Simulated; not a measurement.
# GaF (triplet): trial inputs and their diagnosis

3 inputs are run for GaF (triplet) as typed; the log has to tell whether the result can be used and what must change.

Computed with an electronic-structure code, Gaussian basis. Level: the settings change from run to run.

28 further runs of the same task are left out: 12 for a known fault of the program, 6 that didn't finish, 10 set aside as unsound or not needed.

## Step 1: The geometry

The geometry is a PBE0/def2-TZVP stationary point (not a proven minimum). No spin-orbit coupling is included. 

2 atoms, charge 0, spin multiplicity 3.

Atoms are counted from 1 here; the program's logs count them from 0.

Bond lengths: F1–Ga2 1.764 Å.

## Step 2: Attempt 1

Contents of in.yaml:

```yaml
crystal:
  periodic: [false, false, false]
  atoms:
    - {symbol: F, position_ang: [0.000000, 0.000000, 0.000000]}
    - {symbol: Ga, position_ang: [0.000000, 0.000000, 1.763700]}
basis:
  gaussian: {orbitals: def2-SVP}
magnetization: {spin_polarized: false, initial_magnetization: 2}
correlation: {method: fic_mrcisd_q, electrons: outside_noble_gas}
scf: {omitted_lower_state_checks: [cluster_reference]}
```

Run with:

```
dft run in.yaml --threads 1 --pin off --events-out ev --progress --plain --max-ram 2393MiB
```

Standard output:

```text
Error: this correlation method needs an active space: name one as the reference
```

It took 0.07 s on 1 thread of Intel Xeon at 2.50GHz, shared host.

Diagnosis: The run was refused. This method needs an active space and has none. To mend it, add an active_space block.

## Step 3: Attempt 2

Contents of in.yaml:

```yaml
crystal:
  periodic: [false, false, false]
  atoms:
    - {symbol: F, position_ang: [0.000000, 0.000000, 0.000000]}
    - {symbol: Ga, position_ang: [0.000000, 0.000000, 1.763700]}
basis:
  gaussian: {orbitals: cc-pVDZ}
magnetization: {spin_polarized: false, initial_magnetization: 2}
correlation: {method: mp4, electrons: outside_noble_gas}
output: {forces: true}
```

Launched as before.

Standard output:

```text
Error: YAML parse error: error: line 9 column 23: unknown variant `mp4`, expected one of mp2, rpa, ccsd, ccsd_t, bccd, bccd_t, ccsdt, ccsdt_q, ccsdt_q_b, ccsdtq, fci, sc_nevpt2, fic_nevpt4_sd, fic_mrcisd_q, fic_mrcisd_q_relaxed
  --> <input>:9:23
   |
 7 |   gaussian: {orbitals: cc-pVDZ}
 8 | magnetization: {spin_polarized: false, initial_magnetization: 2}
 9 | correlation: {method: mp4, electrons: outside_noble_gas}
   |                       ^ unknown variant `mp4`, expected one of mp2, rpa, ccsd, ccsd_t, bccd, bccd_t, ccsdt, ccsdt_q, ccsdt_q_b, ccsdtq, fci, sc_nevpt2, fic_nevpt4_sd, fic_mrcisd_q, fic_mrcisd_q_relaxed
10 | output: {forces: true}
   |
```

Run time: 0.09 s. Hardware: 1 thread of Intel Xeon at 2.50GHz, shared host.

**Diagnosis.** The run was refused. The method's name isn't one that the program knows. Fix: name one from the list in the message.

## Step 4: Attempt 3

Contents of in.yaml:

```yaml
crystal:
  periodic: [false, false, false]
  atoms:
    - {symbol: F, position_ang: [0.000000, 0.000000, 0.000000]}
    - {symbol: Ga, position_ang: [0.000000, 0.000000, 1.763700]}
basis:
  gaussian: {orbitals: cc-pVDZ}
magnetization: {spin_polarized: false, initial_magnetization: 2}
correlation: {method: ccsd_t, frozen_orbitals: {F: 20}}
```

Same command.

Standard output:

```text
Functional definition: HF
  name "HF"
  cite "Fock, Z. Phys. 61, 126 (1930) doi:10.1007/BF01340294"
  parent pbe
  exchange = exact_x
  correlation = 0
Error: "frozen_orbitals" has no count for Ga
```

Run time: 0.37 s. Hardware: 1 thread of Intel Xeon at 2.50GHz, shared host.

Diagnosis: The run was refused. The frozen-orbital counts are incomplete or too large. To mend it, leave frozen_orbitals out, or give each element a count that its core has.

## Step 5: Summary

| attempt | level | ended | cause | time |
| --- | --- | --- | --- | --- |
| 1 | 'fic_mrcisd_q'/def2-SVP | refused | this method needs an active space and has none | 0.07 s |
| 2 | 'mp4'/cc-pVDZ | refused | the method's name isn't one that the program knows | 0.09 s |
| 3 | CCSD(T) on ROHF/cc-pVDZ | refused | the frozen-orbital counts are incomplete or too large | 0.37 s |

3 refused.
